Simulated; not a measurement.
**GaFe2: convergence with k mesh**

Input of the first run (k mesh 4 × 4 × 2); the others differ in this setting and in those tied to it:

File input.yaml:

```yaml
crystal:
  lattice:
    - [2.6530157812, 0.0, 0.0]
    - [-1.3265078906, 2.2975790632, 0.0]
    - [0.0, 0.0, 6.339092]
  atoms:
    - { symbol: Ga, position: [0.0, 0.0, 0.0] }
    - { symbol: Fe, position: [0.6666666667, 0.3333333333, 0.33344], spin: 3.0 }
    - { symbol: Fe, position: [0.3333333333, 0.6666666667, 0.66656], spin: 3.0 }
hamiltonian:
  xc: r2scan
  pseudopotentials: { kind: paw }
magnetization:
  spin_polarized: true
kpoints:
  mp_grid: { grid: [4, 4, 2] }
scf:
  occupations: { method: fermi_dirac, width: 0.05 }
output:
  forces: true
  stress: true
  eigenvalues: true
```

Potentials or basis: built-in PAW.

The run is started by

```sh
$ dft run input.yaml --threads 2 --pin off --max-ram 5632MiB --backend cpu --events-out ev --progress --plain --runs-dir out
```

The cell comes from a database or a generator and needn't be the stable form of this composition.

Hardware: 2 threads of Intel(R) Xeon(R) Platinum 8488C (Sapphire Rapids) (shared host).

```tsv
k mesh	energy less the tightest run, at zero smearing (meV/atom)	pressure (GPa)	largest force (eV/Å)	absolute moment (μB)	SCF cycles	CPU time (s)	peak memory (GiB)
4 × 4 × 2	-3.76	-1.62	0.058	5.95	19	6	0.46
5 × 5 × 2	-11.12	1.98	0.050	6.14	16	5.7	0.47
7 × 7 × 3	-7.00	0.22	0.143	6.04	17	9.5	0.5
8 × 8 × 3	1.58	1.07	0.093	6.03	16	11	0.51
10 × 10 × 4	0.38	0.55	0.127	6.03	17	18	0.57
13 × 13 × 5	-2.83	0.80	0.129	6.06	17	28	0.64
16 × 16 × 6	0.28	0.60	0.131	6.04	16	46	0.77
19 × 19 × 7	0.00	0.84	0.123	6.06	16	69	0.93
```

Against the tightest run, the energy stays within 1 meV/atom from 16 × 16 × 6 on; the absolute moment stays within 0.02 μB from 13 × 13 × 5 on. Not settled before the last step: the pressure (to 0.1 GPa), the largest force (to 0.005 eV/Å). Meshes of other sizes hit other points, so gaps and Fermi surfaces needn't settle smoothly. The tightest run that finished is the yardstick and may itself not be fully converged.

Caveat, for the tightest run too: the magnetic or orbital state may not be the lowest; the PAW data sets come from PBE, with cores solved anew for the run's functional, which leaves a small shift of forces and pressure.
